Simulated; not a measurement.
# SiC: biaxial against axial strain

This session takes SiC and sets out to strain the cell in the xy plane and along z independently.

The COD entry's cell or inner coordinates are ideal or old and differ from later refinements, so a difference from it is no clean test against experiment.

Computed with an electronic-structure code (DFT PBE, scalar-relativistic, plane waves, PAW, unless a step's input says otherwise).

**1. Starting point**

The structure is cubic, space group F-43m (No. 216). Conventional cell: a = 4.348 Å, b = 4.348 Å, c = 4.348 Å, α = 90.00°, β = 90.00°, γ = 90.00°. Around Si (site symmetry -43m) lie 4 C at 1.88 Å. C (site symmetry -43m) has 4 Si at 1.88 Å in its first shell of neighbours.

Structure file:

```cif
data_structure
_symmetry_space_group_name_H-M 'P 1'
_symmetry_Int_Tables_number 1
_cell_length_a 3.0745
_cell_length_b 3.0745
_cell_length_c 3.0745
_cell_angle_alpha 60.000
_cell_angle_beta 60.000
_cell_angle_gamma 60.000
_cell_volume 20.55
loop_
_atom_site_label
_atom_site_type_symbol
_atom_site_fract_x
_atom_site_fract_y
_atom_site_fract_z
_atom_site_occupancy
Si1 Si 0.00000 0.00000 0.00000 1
C1 C 0.75000 0.75000 0.75000 1
```

The cell is taken as given, not relaxed at this level.

**2. Zero of energy**

The reference gives a free energy of -887.1535 eV, pressure 4.84 GPa, largest force 0.000 eV/Å and gap on the mesh 1.35 eV. It was computed beforehand with the settings of the runs below.

**3. The scan: biaxial against axial strain**

The cell is strained by p along both x and y and by q along z, with fractional coordinates fixed.

**4. p = -0.080, q = -0.080**

Contents of input.yaml:

```yaml
crystal:
  lattice:
    - [0.0, 2.00008, 2.00008]
    - [2.00008, 0.0, 2.00008]
    - [2.00008, 2.00008, 0.0]
  atoms:
    - { symbol: Si, position: [0.0, 0.0, 0.0] }
    - { symbol: C, position: [0.75, 0.75, 0.75] }
basis:
  ecutwfc: 420
kpoints:
  mp_grid: { grid: [12, 12, 12] }
hamiltonian:
  xc: pbe
scf:
  occupations: { method: gaussian, width: 0.05 }
output:
  forces: true
  stress: true
  eigenvalues: true
```

The run is started by

```sh
dft run input.yaml --threads 1 --pin off --max-ram 2560MiB --backend cpu --events-out ev --progress --plain --runs-dir out
```

The program printed, shortened:

```text
Warning: RAYON_NUM_THREADS=1 ignored (pool sized by the plan → 1); use --threads N
[...]
Pseudopotentials: kind: paw
Pseudopotential: Si, paw, valence charge 4, recommended cutoff 420 eV (normal), Si.paw
Pseudopotential: C, paw, valence charge 4, recommended cutoff 420 eV (normal), C.paw
Functional definition: PBE
[...]
Crystal: 2 atoms, lattice volume = 16.002 Å³
Basis set: ecut = 420 eV, 331 PW (Γ), exchange–correlation on 40×40×40 points (8 copies of the dense FFT grid, shifted against one another)
Bands: 8, of which v1, the nominal top of the filled ones, is band 4 counted from 1 (3 counted from 0)
Symmetry: 24 space group operations
Space group: F-43m (ITA 216), of the structure as read, at distance tolerance 2.5e-5 Å
[...]
SCF iter   6: F=-885.939932 eV  HF=-885.939932 eV  |F-HF|=2.14e-10  |Δ(HF+E_count)|=  5.90e-10  Δρ=1.70e-6  dr2=4.09e-10  ethr=8.44e-11  ⟨swp⟩=1.2  Hψ=1805  notcnv=0
[...]
SCF converged after 6 iterations
Free energy (F): -885.939932 eV
[...]
E sigma→0 (E₀):  -885.939932 eV
Fermi energy:    13.574710 eV
[...]
--- Forces (eV/Å), atoms counted from 1 ---
  atom   1  Si    -0.00000000     0.00000000     0.00000000
  atom   2  C      0.00000000    -0.00000000    -0.00000000
[...]
--- Stress (GPa, compression-positive) ---
       97.145391      -0.000000      -0.000000
        0.000000      97.145391       0.000000
       -0.000000       0.000000      97.145391
  P = ⅓ Tr σ = 97.1454 GPa (971.454 kbar)
--- Band table (eV; the first three rows and the last of 72) ---
  k-point 0: bands = ["-4.5325", "13.0342", "13.0342", "13.0342", "22.3256", "22.3799", "22.3799", "22.3799"]
[...]
```

Run time: 1.3 s. Hardware: 1 thread of Arm Neoverse V1, shared host; peak memory 0.26 GiB.

**5. Point p = -0.080, q = 0.000**

Changes to input.yaml since step 4:

```diff
@@ -2,4 +2,4 @@
   lattice:
-    - [0.0, 2.00008, 2.00008]
-    - [2.00008, 0.0, 2.00008]
+    - [0.0, 2.00008, 2.174]
+    - [2.00008, 0.0, 2.174]
     - [2.00008, 2.00008, 0.0]
```

The run is started by

```sh
dft run input.yaml --threads 1 --pin off --max-ram 2560MiB --backend cpu --events-out ev --progress --plain --runs-dir out
```

The program printed, shortened:

```text
[...]
SCF converged after 6 iterations
Free energy (F): -886.529285 eV
[...]
E sigma→0 (E₀):  -886.529285 eV
Fermi energy:    12.442717 eV
[...]
--- Forces (eV/Å), atoms counted from 1 ---
  atom   1  Si    -0.00000000    -0.00000000     0.00000000
  atom   2  C      0.00000000    -0.00000000     0.00000000
[...]
--- Stress (GPa, compression-positive) ---
       65.477282       0.000000      -0.000000
       -0.000000      65.477282       0.000000
        0.000000       0.000000      39.436509
  P = ⅓ Tr σ = 56.7970 GPa (567.970 kbar)
--- Band table (eV; the first three rows and the last of 163) ---
  k-point 0: bands = ["-5.0158", "11.3903", "12.0723", "12.0723", "20.0394", "20.4357", "20.4357", "20.5399"]
[...]
```

It took 3.1 s on 1 thread of Arm Neoverse V1, shared host; peak memory 0.29 GiB.

**6. p = -0.080, q = 0.080**

Changes to input.yaml since step 5:

```diff
@@ -2,4 +2,4 @@
   lattice:
-    - [0.0, 2.00008, 2.174]
-    - [2.00008, 0.0, 2.174]
+    - [0.0, 2.00008, 2.34792]
+    - [2.00008, 0.0, 2.34792]
     - [2.00008, 2.00008, 0.0]
```

The run is started by

```sh
dft run input.yaml --threads 1 --pin off --max-ram 2560MiB --backend cpu --events-out ev --progress --plain --runs-dir out
```

The program printed, shortened:

```text
[...]
SCF converged after 6 iterations
Free energy (F): -886.644011 eV
[...]
E sigma→0 (E₀):  -886.644011 eV
Entropy (-TS):   -0.000000 eV (-0.000 meV/atom)
Fermi energy:    11.568551 eV
[...]
--- Forces (eV/Å), atoms counted from 1 ---
  atom   1  Si    -0.00000000     0.00000000     0.00000000
  atom   2  C      0.00000000     0.00000000     0.00000000
[...]
--- Stress (GPa, compression-positive) ---
       46.857705       0.000000       0.000000
       -0.000000      46.857705       0.000000
       -0.000000       0.000000     -11.733690
  P = ⅓ Tr σ = 27.3272 GPa (273.272 kbar)
--- Band table (eV; the first three rows and the last of 163) ---
  k-point 0: bands = ["-5.4062", "9.8795", "11.3462", "11.3462", "17.7452", "18.8204", "18.8204", "18.9383"]
[...]
```

Run time: 3.1 s. Hardware: 1 thread of Arm Neoverse V1, shared host; peak memory 0.3 GiB.

**7. At p = 0.000, q = -0.080**

Changes to input.yaml since step 6:

```diff
@@ -2,5 +2,5 @@
   lattice:
-    - [0.0, 2.00008, 2.34792]
-    - [2.00008, 0.0, 2.34792]
-    - [2.00008, 2.00008, 0.0]
+    - [0.0, 2.174, 2.00008]
+    - [2.174, 0.0, 2.00008]
+    - [2.174, 2.174, 0.0]
   atoms:
```

The run is started by

```sh
dft run input.yaml --threads 1 --pin off --max-ram 2560MiB --backend cpu --events-out ev --progress --plain --runs-dir out
```

The program printed, shortened:

```text
Warning: RAYON_NUM_THREADS=1 ignored (pool sized by the plan → 1); use --threads N
[...]
[... 4 set-up lines as earlier in the session ...]
[...]
Crystal: 2 atoms, lattice volume = 18.906 Å³
[...]
--- Forces (eV/Å), atoms counted from 1 ---
  atom   1  Si    -0.00000000     0.00000000     0.00000000
  atom   2  C      0.00000000    -0.00000000    -0.00000000
[...]
--- Stress (GPa, compression-positive) ---
       20.916602       0.000000       0.000000
       -0.000000      20.916602       0.000000
        0.000000       0.000000      38.194620
  P = ⅓ Tr σ = 26.6759 GPa (266.759 kbar)
--- Band table (eV; the first three rows and the last of 163) ---
  k-point 0: bands = ["-5.4671", "10.5176", "10.5176", "11.0234", "17.9194", "18.5182", "18.7338", "18.7338"]
[...]
```

It took 3.2 s on 1 thread of Arm Neoverse V1, shared host; peak memory 0.3 GiB.

**8. Point p = 0.000, q = 0.080**

Changes to input.yaml since step 7:

```diff
@@ -2,4 +2,4 @@
   lattice:
-    - [0.0, 2.174, 2.00008]
-    - [2.174, 0.0, 2.00008]
+    - [0.0, 2.174, 2.34792]
+    - [2.174, 0.0, 2.34792]
     - [2.174, 2.174, 0.0]
```

The run is started by

```sh
dft run input.yaml --threads 1 --pin off --max-ram 2560MiB --backend cpu --events-out ev --progress --plain --runs-dir out
```

The program printed, shortened:

```text
Warning: RAYON_NUM_THREADS=1 ignored (pool sized by the plan → 1); use --threads N
[...]
[... 4 set-up lines as earlier in the session ...]
[...]
Crystal: 2 atoms, lattice volume = 22.194 Å³
[...]
--- Forces (eV/Å), atoms counted from 1 ---
  atom   1  Si    -0.00000000     0.00000000     0.00000000
  atom   2  C      0.00000000    -0.00000000    -0.00000000
[...]
--- Stress (GPa, compression-positive) ---
       -3.350131       0.000000      -0.000000
       -0.000000      -3.350131       0.000000
        0.000000       0.000000     -25.679203
  P = ⅓ Tr σ = -10.7932 GPa (-107.932 kbar)
--- Band table (eV; the first three rows and the last of 163) ---
  k-point 0: bands = ["-6.2350", "8.2537", "8.8344", "8.8344", "13.9687", "15.4245", "15.4245", "15.6122"]
[...]
```

Wall time 3.3 s (1 thread of Arm Neoverse V1, shared host); peak memory 0.31 GiB.

**9. p = 0.080, q = -0.080**

Changes to input.yaml since step 8:

```diff
@@ -2,5 +2,5 @@
   lattice:
-    - [0.0, 2.174, 2.34792]
-    - [2.174, 0.0, 2.34792]
-    - [2.174, 2.174, 0.0]
+    - [0.0, 2.34792, 2.00008]
+    - [2.34792, 0.0, 2.00008]
+    - [2.34792, 2.34792, 0.0]
   atoms:
```

The run is started by

```sh
dft run input.yaml --threads 1 --pin off --max-ram 2560MiB --backend cpu --events-out ev --progress --plain --runs-dir out
```

The program printed, shortened:

```text
[...]
SCF converged after 6 iterations
Free energy (F): -886.885248 eV
[...]
E sigma→0 (E₀):  -886.885240 eV
Entropy (-TS):   -0.000015 eV (-0.008 meV/atom)
Fermi energy:    9.399943 eV
[...]
--- Forces (eV/Å), atoms counted from 1 ---
  atom   1  Si    -0.00000000     0.00000000     0.00000000
  atom   2  C      0.00000000     0.00000000     0.00000000
[...]
--- Stress (GPa, compression-positive) ---
      -20.997508      -0.000000      -0.000000
        0.000000     -20.997508       0.000000
        0.000000       0.000000       8.801611
  P = ⅓ Tr σ = -11.0645 GPa (-110.645 kbar)
--- Band table (eV; the first three rows and the last of 163) ---
  k-point 0: bands = ["-6.1765", "8.5045", "8.5045", "9.3558", "14.0820", "15.3816", "15.9017", "15.9017"]
[...]
```

It took 3.2 s on 1 thread of Arm Neoverse V1, shared host; peak memory 0.31 GiB.

**10. At p = 0.080, q = 0.000**

Changes to input.yaml since step 9:

```diff
@@ -2,4 +2,4 @@
   lattice:
-    - [0.0, 2.34792, 2.00008]
-    - [2.34792, 0.0, 2.00008]
+    - [0.0, 2.34792, 2.174]
+    - [2.34792, 0.0, 2.174]
     - [2.34792, 2.34792, 0.0]
```

The run is started by

```sh
dft run input.yaml --threads 1 --pin off --max-ram 2560MiB --backend cpu --events-out ev --progress --plain --runs-dir out
```

The program printed, shortened:

```text
[...]
SCF converged after 6 iterations
Free energy (F): -886.871508 eV
[...]
E sigma→0 (E₀):  -886.871508 eV
Fermi energy:    8.439661 eV
[...]
--- Forces (eV/Å), atoms counted from 1 ---
  atom   1  Si    -0.00000000    -0.00000000    -0.00000000
  atom   2  C      0.00000000    -0.00000000    -0.00000000
[...]
--- Stress (GPa, compression-positive) ---
      -27.253157      -0.000000       0.000000
        0.000000     -27.253157       0.000000
        0.000000       0.000000     -10.894117
  P = ⅓ Tr σ = -21.8001 GPa (-218.001 kbar)
--- Band table (eV; the first three rows and the last of 163) ---
  k-point 0: bands = ["-6.5621", "7.5937", "7.5937", "8.0409", "12.2154", "13.9458", "14.2035", "14.2035"]
[...]
```

Wall time 3.7 s (1 thread of Arm Neoverse V1, shared host); peak memory 0.32 GiB.

**11. Point p = 0.080, q = 0.080**

Changes to input.yaml since step 10:

```diff
@@ -2,4 +2,4 @@
   lattice:
-    - [0.0, 2.34792, 2.174]
-    - [2.34792, 0.0, 2.174]
+    - [0.0, 2.34792, 2.34792]
+    - [2.34792, 0.0, 2.34792]
     - [2.34792, 2.34792, 0.0]
@@ -20 +20,5 @@
   eigenvalues: true
+  write_density: true
+  write_potential: true
+  elf: true
+  volumetric_format: npy
```

The run is started by

```sh
dft run input.yaml --threads 1 --pin off --max-ram 2560MiB --backend cpu --events-out ev --progress --plain --runs-dir out
```

The program printed, shortened:

```text
[...]
SCF converged after 6 iterations
Free energy (F): -886.630320 eV
[...]
E sigma→0 (E₀):  -886.630320 eV
Fermi energy:    7.640886 eV
[...]
--- Forces (eV/Å), atoms counted from 1 ---
  atom   1  Si    -0.00000000    -0.00000000    -0.00000000
  atom   2  C      0.00000000    -0.00000000    -0.00000000
[...]
--- Stress (GPa, compression-positive) ---
      -29.103807       0.000000      -0.000000
        0.000000     -29.103807       0.000000
        0.000000       0.000000     -29.103807
  P = ⅓ Tr σ = -29.1038 GPa (-291.038 kbar)
--- Band table (eV; the first three rows and the last of 72) ---
  k-point 0: bands = ["-6.8758", "6.8777", "6.8777", "6.8777", "10.5425", "12.7999", "12.7999", "12.7999"]
[...]
```

It took 2.7 s on 1 thread of Arm Neoverse V1, shared host; peak memory 0.28 GiB.

Axes a, b and c in the maps are those of this run's conventional cell (a, b, c = 4.696, 4.696, 4.696 Å).

Density in a lattice plane of the grid's cell (edges 4.70 and 4.70 Å, at 0.000 of the third edge), which holds Si.

Ten even steps from '0' (0.03 e/Å³) to '9' (0.38 e/Å³):
```
125897531000000013579853
568997532100000123579986
889997543211111234579998
777877654332223345677877
455566666555455566666555
223345677877777877654332
111234579998889997543211
000123579986568997532100
000013579852135897531000
000012478741014787421000
000013579853125897531000
000123579986568997532100
111234579998889997543211
223345677877777877654332
455566666555455566666555
777877654332223345677877
889997543211111234579998
568997532100000123579986
135897531000000013579852
014787421000000012478741
```
Columns run along the first of these edges and rows up along the second, over one cell in 24 and 20 even steps from the bottom left corner. Atoms in the plane (fractional): Si at (0.00, 0.00), Si at (0.50, 0.50).

ELF in the same plane.

Ten even steps from '0' (0.01) to '9' (0.72):
```
433577531000000013577533
346898642100000124689864
568999753211011235799986
668998765432223456789986
456777777765456777777765
223456789986668998765432
011235799986568999753211
000124689864346898642100
000013577533433577531000
000012466324742466421000
000013577533433577531000
000124689864346898642100
011235799986568999753211
223456789986668998765432
456777777765456777777765
668998765432223456789986
568999753211011235799986
346898642100000124689864
433577531000000013577533
742466421000000012466324
```
Columns run along the first of these edges and rows up along the second, over one cell in 24 and 20 even steps from the bottom left corner. Atoms in the plane (fractional): Si at (0.00, 0.00), Si at (0.50, 0.50).

Both are smooth fields of the valence electrons: close to the nuclei they are not physical.

Maxima of ELF outside the ion cores: 0.93 on the Si–C line, 1.0 Å from Si.

**12. Point p = -0.080, q = -0.040**

Contents of input.yaml:

```yaml
crystal:
  lattice:
    - [0.0, 2.00008, 2.08704]
    - [2.00008, 0.0, 2.08704]
    - [2.00008, 2.00008, 0.0]
  atoms:
    - { symbol: Si, position: [0.0, 0.0, 0.0] }
    - { symbol: C, position: [0.75, 0.75, 0.75] }
basis:
  ecutwfc: 420
kpoints:
  mp_grid: { grid: [12, 12, 12] }
hamiltonian:
  xc: pbe
scf:
  occupations: { method: gaussian, width: 0.05 }
output:
  forces: true
  stress: true
  eigenvalues: true
```

The run is started by

```sh
dft run input.yaml --threads 1 --pin off --max-ram 2560MiB --backend cpu --events-out ev --progress --plain --runs-dir out
```

The program printed, shortened:

```text
[...]
SCF converged after 6 iterations
Free energy (F): -886.297315 eV
[...]
E sigma→0 (E₀):  -886.297315 eV
Fermi energy:    12.968127 eV
[...]
--- Forces (eV/Å), atoms counted from 1 ---
  atom   1  Si    -0.00000000     0.00000000     0.00000000
  atom   2  C      0.00000000    -0.00000000     0.00000000
[...]
--- Stress (GPa, compression-positive) ---
       79.343953       0.000000      -0.000000
        0.000000      79.343953       0.000000
        0.000000       0.000000      67.638987
  P = ⅓ Tr σ = 75.4423 GPa (754.423 kbar)
--- Band table (eV; the first three rows and the last of 163) ---
  k-point 0: bands = ["-4.7871", "12.1926", "12.5185", "12.5185", "21.1636", "21.3607", "21.3607", "21.4222"]
[...]
```

It took 2.9 s on 1 thread of Arm Neoverse V1, shared host; peak memory 0.29 GiB.

**13. Point p = -0.080, q = 0.040**

Changes to input.yaml since step 12:

```diff
@@ -2,4 +2,4 @@
   lattice:
-    - [0.0, 2.00008, 2.08704]
-    - [2.00008, 0.0, 2.08704]
+    - [0.0, 2.00008, 2.26096]
+    - [2.00008, 0.0, 2.26096]
     - [2.00008, 2.00008, 0.0]
@@ -20 +20,5 @@
   eigenvalues: true
+  write_density: true
+  write_potential: true
+  elf: true
+  volumetric_format: npy
```

The run is started by

```sh
dft run input.yaml --threads 1 --pin off --max-ram 2560MiB --backend cpu --events-out ev --progress --plain --runs-dir out
```

The program printed, shortened:

```text
Warning: RAYON_NUM_THREADS=1 ignored (pool sized by the plan → 1); use --threads N
[...]
[... 4 set-up lines as earlier in the session ...]
[...]
Crystal: 2 atoms, lattice volume = 18.089 Å³
[...]
--- Forces (eV/Å), atoms counted from 1 ---
  atom   1  Si    -0.00000000     0.00000000     0.00000000
  atom   2  C      0.00000000    -0.00000000    -0.00000000
[...]
--- Stress (GPa, compression-positive) ---
       54.846040      -0.000000       0.000000
        0.000000      54.846040       0.000000
       -0.000000       0.000000      12.885974
  P = ⅓ Tr σ = 40.8594 GPa (408.594 kbar)
--- Band table (eV; the first three rows and the last of 163) ---
  k-point 0: bands = ["-5.2213", "10.6204", "11.6845", "11.6845", "18.9107", "19.5924", "19.5924", "19.7154"]
[...]
```

Run time: 4.6 s. Hardware: 1 thread of Arm Neoverse V1, shared host; peak memory 0.3 GiB.

The maps below are laid out on this run's own conventional cell (a, b, c = 2.829, 2.829, 4.522 Å).

Density in a lattice plane of the grid's cell (edges 2.83 and 4.52 Å, at 0.000 of the third edge), which holds Si and C.

Ten even steps from ' ' (0.06 e/Å³) to '@' (1.91 e/Å³):
```
    ..::------------------::..  
....::--====++++++++++====--::..
..::::==++**##%%%%%%##**++==::::
..::::==++##@@@@@@@@@@##++==::::
....::--++##@@@@@@@@@@##++--::..
    ..::==**%%@@@@@@%%**==::..  
      ..::==**##%%##**==::..    
      ....::==++++++==::....    
        ....::::--::::....      
            ..........          
                                
                                
                                
                                
......                      ....
........                  ......
..........              ........
..........              ........
      ..........  ..........    
      ....::..........::....    
```
Columns run along the first of these edges and rows up along the second, over one cell in 16 and 20 even steps from the bottom left corner. Atoms in the plane (fractional): Si at (0.00, 0.00), C at (0.50, 0.75).

ELF in the same plane.

Ten even steps from ' ' (0.01) to '@' (0.91):
```
::::--**%%@@@@%%%%%%@@@@%%**==::
..--**%%@@@@@@%%%%%%@@@@@@%%**--
::==##@@@@@@%%**++**%%@@@@@@##==
--++##@@@@%%**--..--**%%@@@@##++
--==**%%%%##==      ==##%%%%**==
..::==**##**++::..::++**##**==::
  ..--++**##****++****##**++--..
    ::--++####%%%%%%####++--::  
    ..::==++####%%####++==::..  
      ..::--++******++--::..    
        ....::--==--::....      
            ..........          
                                
..........              ........
--::::::....          ....::::::
--------::....      ....::------
::----::::::..      ..::::::----
........::::::......::::::......
::......::======--======::......
++--..--++######**######++--..--
```
Columns run along the first of these edges and rows up along the second, over one cell in 16 and 20 even steps from the bottom left corner. Atoms in the plane (fractional): Si at (0.00, 0.00), C at (0.50, 0.75).

Both are smooth fields of the valence electrons: close to the nuclei they are not physical.

Outside the cores ELF peaks at 0.92 on the C–Si line, 0.8 Å from C.

**14. Point p = -0.040, q = -0.080**

Contents of input.yaml:

```yaml
crystal:
  lattice:
    - [0.0, 2.08704, 2.00008]
    - [2.08704, 0.0, 2.00008]
    - [2.08704, 2.08704, 0.0]
  atoms:
    - { symbol: Si, position: [0.0, 0.0, 0.0] }
    - { symbol: C, position: [0.75, 0.75, 0.75] }
basis:
  ecutwfc: 420
kpoints:
  mp_grid: { grid: [12, 12, 12] }
hamiltonian:
  xc: pbe
scf:
  occupations: { method: gaussian, width: 0.05 }
output:
  forces: true
  stress: true
  eigenvalues: true
```

The run is started by

```sh
dft run input.yaml --threads 1 --pin off --max-ram 2560MiB --backend cpu --events-out ev --progress --plain --runs-dir out
```

The program printed, shortened:

```text
[...]
SCF converged after 6 iterations
Free energy (F): -886.598165 eV
[...]
E sigma→0 (E₀):  -886.598165 eV
Fermi energy:    12.334511 eV
[...]
--- Forces (eV/Å), atoms counted from 1 ---
  atom   1  Si    -0.00000000    -0.00000000     0.00000000
  atom   2  C      0.00000000     0.00000000    -0.00000000
[...]
--- Stress (GPa, compression-positive) ---
       53.584089      -0.000000      -0.000000
       -0.000000      53.584089       0.000000
       -0.000000       0.000000      62.859716
  P = ⅓ Tr σ = 56.6760 GPa (566.760 kbar)
--- Band table (eV; the first three rows and the last of 163) ---
  k-point 0: bands = ["-5.0328", "11.7011", "11.7011", "11.9797", "20.0354", "20.3473", "20.4381", "20.4381"]
[...]
```

It took 2.9 s on 1 thread of Arm Neoverse V1, shared host; peak memory 0.29 GiB.

**15. p = -0.040, q = 0.000**

Changes to input.yaml since step 14:

```diff
@@ -2,4 +2,4 @@
   lattice:
-    - [0.0, 2.08704, 2.00008]
-    - [2.08704, 0.0, 2.00008]
+    - [0.0, 2.08704, 2.174]
+    - [2.08704, 0.0, 2.174]
     - [2.08704, 2.08704, 0.0]
```

The run is started by

```sh
dft run input.yaml --threads 1 --pin off --max-ram 2560MiB --backend cpu --events-out ev --progress --plain --runs-dir out
```

The program printed, shortened:

```text
[...]
SCF converged after 6 iterations
Free energy (F): -886.982928 eV
[...]
E sigma→0 (E₀):  -886.982928 eV
Fermi energy:    11.263647 eV
[...]
--- Forces (eV/Å), atoms counted from 1 ---
  atom   1  Si    -0.00000000    -0.00000000     0.00000000
  atom   2  C      0.00000000    -0.00000000     0.00000000
[...]
--- Stress (GPa, compression-positive) ---
       30.580850       0.000000      -0.000000
        0.000000      30.580850       0.000000
       -0.000000       0.000000      19.044639
  P = ⅓ Tr σ = 26.7354 GPa (267.354 kbar)
--- Band table (eV; the first three rows and the last of 163) ---
  k-point 0: bands = ["-5.4837", "10.4368", "10.7404", "10.7404", "17.8769", "18.5646", "18.5646", "18.6469"]
[...]
```

It took 3.2 s on 1 thread of Arm Neoverse V1, shared host; peak memory 0.3 GiB.

[end of part 1 of 2]
